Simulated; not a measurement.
# C₄H₇F₃: inputs that go wrong

Aim: try 3 inputs for C₄H₇F₃ as typed, read how each ends, and find what has to change.

The runs use an electronic-structure code, Gaussian basis; the settings change from run to run.

## Step 1: The relaxed structure

The geometry comes from an earlier relaxation with PBE0-D4 in a triple-zeta def2 set; it is a stationary point, not always the lowest conformer.

14 atoms, charge 0, spin multiplicity 1.

Atoms are counted from 1 here; the program's logs count them from 0.

Bond lengths: C1–C2 1.521 Å, C1–H8 1.092 Å, C1–H9 1.092 Å, C1–H10 1.090 Å, C2–C3 1.514 Å, C2–C5 1.513 Å, C2–H11 1.097 Å, C3–F4 1.387 Å, C3–H12 1.094 Å, C3–H13 1.092 Å, C5–F6 1.361 Å, C5–F7 1.359 Å, C5–H14 1.094 Å. Angles: C2–C1–H8 110.9°, C2–C1–H9 110.3°, C2–C1–H10 111.1°, H8–C1–H9 107.8°, H8–C1–H10 108.5°, H9–C1–H10 108.2°, C1–C2–C3 112.1°, C1–C2–C5 111.1°, C1–C2–H11 110.0°, C3–C2–C5 110.5°, C3–C2–H11 106.9°, C5–C2–H11 106.1°, C2–C3–F4 110.2°, C2–C3–H12 110.3°, C2–C3–H13 111.5°, F4–C3–H12 107.7°, F4–C3–H13 107.6°, H12–C3–H13 109.4° and more.

## Step 2: Attempt 1

The input, in.yaml:

```yaml
crystal:
  periodic: [false, false, false]
  atoms:
    - {symbol: C, position_ang: [-0.061530, -1.508006, 0.411893]}
    - {symbol: C, position_ang: [-0.379986, 0.078776, -0.092619]}
    - {symbol: C, position_ang: [0.807065, 0.507853, -1.062585]}
    - {symbol: F, position_ang: [2.142984, 0.375496, -0.516560]}
    - {symbol: C, position_ang: [-0.470542, 1.026839, 1.217420]}
    - {symbol: F, position_ang: [-0.848652, 2.279725, 0.689021]}
    - {symbol: F, position_ang: [-1.610934, 0.222629, 1.695359]}
    - {symbol: H, position_ang: [0.770684, -1.732204, 0.761471]}
    - {symbol: H, position_ang: [-0.023897, -2.112312, -0.695938]}
    - {symbol: H, position_ang: [-0.758762, -2.098594, 0.516529]}
    - {symbol: H, position_ang: [-1.205993, 0.330779, -0.531259]}
    - {symbol: H, position_ang: [0.996212, 0.204544, -1.812927]}
    - {symbol: H, position_ang: [0.851442, 1.643611, -1.246205]}
    - {symbol: H, position_ang: [0.225920, 0.715123, 1.819887]}
basis:
  gaussian: {orbitals: aug-cc-pVDZ}
magnetization: {spin_polarized: true, initial_magnetization: 8}
hamiltonian: {xc: {name: LC-wPBE}}
output: {forces: true}
```

Command:

```
$ dft run in.yaml --threads 4 --pin off --events-out ev --progress --plain --max-ram 11315MiB
```

The program printed, shortened:

```text
Functional definition: LC-wPBE
  name "LC-wPBE"
  cite "Vydrov & Scuseria, J. Chem. Phys. 125, 234109 (2006) doi:10.1063/1.2409292"
  cite "Heyd & Scuseria, J. Chem. Phys. 120, 7274 (2004) doi:10.1063/1.1668634"
  cite "Ernzerhof & Perdew, J. Chem. Phys. 109, 3313 (1998) doi:10.1063/1.476928"
  cite "Perdew, Burke & Ernzerhof, Phys. Rev. Lett. 77, 3865 (1996) doi:10.1103/PhysRevLett.77.3865"
  parent pbe
[...]
1936 factors; their error is unknown
1029 factors; integrals over basis functions are off by at most 5.3e-6 eV
[...]
mean field -12366.51370794 eV, -454.4609964427 hartree, gradient 4.7e-6 eV, S^2 20.017970; 6 other end points of the search recorded, 0 dependent functions left out
[...]
reference -12366.51370795 eV, -454.4609964432 hartree; 33, 25 occupied and 191, 199 virtual orbitals, 1936 factors
Total energy: -12366.51370795 eV, -454.4609964432 hartree
Atom 0 at    -0.061530    -1.508006     0.411893 Å, force     3.384814     3.011864     5.974008 eV/Å
Atom 1 at    -0.379986     0.078776    -0.092619 Å, force     1.030247     8.315218    -3.380560 eV/Å
Atom 2 at     0.807065     0.507853    -1.062585 Å, force   -12.268487     6.722965    16.812095 eV/Å
Atom 3 at     2.142984     0.375496    -0.516560 Å, force     8.112702    -0.017732     3.545988 eV/Å
Atom 4 at    -0.470542     1.026839     1.217420 Å, force    -1.049098     6.280652    -2.699416 eV/Å
Atom 5 at    -0.848652     2.279725     0.689021 Å, force     1.884681    -0.797220    -0.256935 eV/Å
Atom 6 at    -1.610934     0.222629     1.695359 Å, force    -5.169951    -5.062316     1.107626 eV/Å
Atom 7 at     0.770684    -1.732204     0.761471 Å, force     8.645989    -2.167104     3.197521 eV/Å
Atom 8 at    -0.023897    -2.112312    -0.695938 Å, force    -0.247241    -2.657800    -5.483105 eV/Å
Atom 9 at    -0.758762    -2.098594     0.516529 Å, force    -8.703136    -6.775682    -0.016107 eV/Å
Atom 10 at    -1.205993     0.330779    -0.531259 Å, force    -5.579050     1.678438    -3.100346 eV/Å
Atom 11 at     0.996212     0.204544    -1.812927 Å, force     3.858187    -8.320164   -19.460034 eV/Å
Atom 12 at     0.851442     1.643611    -1.246205 Å, force     0.268757     0.213345     0.496398 eV/Å
Atom 13 at     0.225920     0.715123     1.819887 Å, force     5.831586    -0.424464     3.262867 eV/Å
Dipole moment:     0.292315     0.576254     0.037608 e Å
```

Wall time 48 s (4 threads of Intel Xeon Platinum 8375C at 2.90GHz, shared host); peak memory 1.4 GiB.

**Diagnosis.** The run converged, but a converged run isn't a right one. The spin is set far too high for this molecule. Its coordinates are also moved off the relaxed structure (shortest distance 0.83 Å, against 1.09 Å), and have to be restored too. It asks for 8 unpaired electrons; the ground state has 0. Its energy belongs to an excited spin state, not the ground state. Fix: set initial_magnetization back to that of the ground state.

## Step 3: Attempt 2

The input, in.yaml:

```yaml
crystal:
  periodic: [false, false, false]
  atoms:
    - {symbol: C, position_ang: [-0.212211, -2.760325, 0.233099]}
    - {symbol: C, position_ang: [-0.611603, 0.006367, -0.436534]}
    - {symbol: C, position_ang: [1.532226, 1.050898, -2.017573]}
    - {symbol: F, position_ang: [3.797961, 0.852246, -0.716705]}
    - {symbol: C, position_ang: [-0.985479, 1.591415, 1.913646]}
    - {symbol: F, position_ang: [-1.495496, 4.028363, 1.271404]}
    - {symbol: F, position_ang: [-3.006402, 0.735227, 3.246610]}
    - {symbol: H, position_ang: [1.514678, -3.009790, 1.334367]}
    - {symbol: H, position_ang: [-0.034217, -3.892797, -1.482387]}
    - {symbol: H, position_ang: [-1.795310, -3.493128, 1.327827]}
    - {symbol: H, position_ang: [-2.343883, 0.221309, -1.555079]}
    - {symbol: H, position_ang: [1.719592, -0.026233, -3.771483]}
    - {symbol: H, position_ang: [1.240446, 3.044494, -2.465306]}
    - {symbol: H, position_ang: [0.655131, 1.596773, 3.172727]}
basis:
  gaussian: {orbitals: cc-pVTZ-DK}
magnetization: {spin_polarized: true, initial_magnetization: 0}
hamiltonian: {xc: {name: HF}}
output: {forces: true}
```

Same command.

The program printed:

```text
Functional definition: HF
  name "HF"
  cite "Fock, Z. Phys. 61, 126 (1930) doi:10.1007/BF01340294"
  parent pbe
  exchange = exact_x
  correlation = 0
1847 factors; their error is unknown
mean field evaluation 1: about -12276.6638 eV, gradient 6.1e1 eV
mean field evaluation 2: about -11265.3791 eV, gradient 3.0e2 eV
mean field evaluation 4: about -12299.5315 eV, gradient 1.1e1 eV
mean field evaluation 8: about -12300.7723 eV, gradient 7.0e-1 eV
mean field evaluation 16: about -12300.8723 eV, gradient 2.6e-1 eV
mean field evaluation 32: about -12300.8731 eV, gradient 2.3e-4 eV
mean field evaluation 64: about -12322.0869 eV, gradient 2.5e-3 eV
Error: SIGTERM received: run cancelled behind 75 evaluations of the mean field
```

It took 91 s on 4 threads of Intel Xeon Platinum 8375C at 2.90GHz, shared host.

What is wrong: The run hit its time limit. The coordinates are in bohr but typed as ångström. The shortest distance is 2.06 Å (C1–H10), against 1.09 Å in the relaxed molecule. To mend it, take the coordinates from the file in ångström.

## Step 4: Attempt 3

The input, in.yaml:

```yaml
crystal:
  periodic: [false, false, false]
  atoms:
    - {symbol: C, position_ang: [-0.078608, -0.876420, 0.074011]}
    - {symbol: C, position_ang: [-0.226553, 0.002358, -0.161703]}
    - {symbol: C, position_ang: [0.486491, 0.333667, -0.640592]}
    - {symbol: F, position_ang: [1.406856, 0.270593, -0.265485]}
    - {symbol: C, position_ang: [-0.365045, 0.589498, 0.708860]}
    - {symbol: F, position_ang: [-0.553967, 1.279030, 0.403679]}
    - {symbol: F, position_ang: [-0.954551, 0.272346, 1.202622]}
    - {symbol: H, position_ang: [0.480920, -1.114898, 0.423670]}
    - {symbol: H, position_ang: [-0.012675, -1.235987, -0.549112]}
    - {symbol: H, position_ang: [-0.570022, -1.293938, 0.491859]}
    - {symbol: H, position_ang: [-0.744198, 0.081978, -0.576038]}
    - {symbol: H, position_ang: [0.545981, -0.009717, -1.397048]}
    - {symbol: H, position_ang: [0.459491, 0.966646, -0.913208]}
    - {symbol: H, position_ang: [0.208008, 0.506985, 1.007360]}
basis:
  gaussian: {orbitals: def2-mTZVPP}
hamiltonian: {xc: {name: B97}}
output: {forces: true}
```

Launched as before.

The program printed, shortened:

```text
Functional definition: B97
  name "B97"
  cite "Becke, J. Chem. Phys. 107, 8554 (1997) doi:10.1063/1.475007"
[...]
      + integral(e_c_pw_opposite_spin*poly(b97_u_opposite, cos0, cos1, cos2))
1598 factors; their error is unknown
[...]
mean field -12254.84038654 eV, -450.3570775761 hartree, gradient 3.0e-5 eV, S^2 0.000000; 0 other end points of the search recorded, 0 dependent functions left out
[...]
reference -12254.84040566 eV, -450.3570782788 hartree; 29, 29 occupied and 154, 154 virtual orbitals, 1598 factors
Total energy: -12254.84040566 eV, -450.3570782788 hartree
Atom 0 at    -0.078608    -0.876420     0.074011 Å, force    -7.419443   -53.716036    16.744650 eV/Å
Atom 1 at    -0.226553     0.002358    -0.161703 Å, force   -32.312638     9.697819    14.496380 eV/Å
Atom 2 at     0.486491     0.333667    -0.640592 Å, force    32.408085     4.559527   -44.199681 eV/Å
[...]
Atom 4 at    -0.365045     0.589498     0.708860 Å, force    79.044869   -85.750886    -1.378443 eV/Å
Atom 5 at    -0.553967     1.279030     0.403679 Å, force   -47.338244   208.926984   -76.505227 eV/Å
Atom 6 at    -0.954551     0.272346     1.202622 Å, force  -113.503422   -65.891465   104.572460 eV/Å
Atom 7 at     0.480920    -1.114898     0.423670 Å, force    36.725068   -14.128872    22.325173 eV/Å
Atom 8 at    -0.012675    -1.235987    -0.549112 Å, force     3.556800   -23.083176   -32.868250 eV/Å
Atom 9 at    -0.570022    -1.293938     0.491859 Å, force   -20.089497   -15.924973    15.363478 eV/Å
Atom 10 at    -0.744198     0.081978    -0.576038 Å, force   -43.980720     6.882433   -31.912683 eV/Å
Atom 11 at     0.545981    -0.009717    -1.397048 Å, force     0.403802    -9.308381   -20.065283 eV/Å
Atom 12 at     0.459491     0.966646    -0.913208 Å, force    -4.325455    46.425079   -19.415367 eV/Å
Atom 13 at     0.208008     0.506985     1.007360 Å, force    59.185993    -5.555600    30.423370 eV/Å
Dipole moment:    -0.160609     0.094323     0.004581 e Å
```

Run time: 9 s. Hardware: 4 threads of Intel Xeon Platinum 8375C at 2.90GHz, shared host; peak memory 0.61 GiB.

**Diagnosis.** The run converged, but a converged run isn't a right one. The geometry is squeezed well below its size. The shortest distance is 0.65 Å (C5–H14), against 1.09 Å in the relaxed molecule. Its energy is no property of the relaxed molecule. To mend it, use the relaxed coordinates.

## Step 5: Summary

```csv
attempt,level,ended,cause,time
1,LC-wPBE/aug-cc-pVDZ,converged,the spin is set far too high for this molecule,48 s
2,HF/cc-pVTZ-DK,timeout,the coordinates are in bohr but typed as ångström,91 s
3,B97/def2-mTZVPP,converged,the geometry is squeezed well below its size,9 s
```

In words: 2 converged, 1 timeout. The dangerous case is the input that converges on a wrong geometry, charge, spin, basis or grid: often only a look at the input shows it.
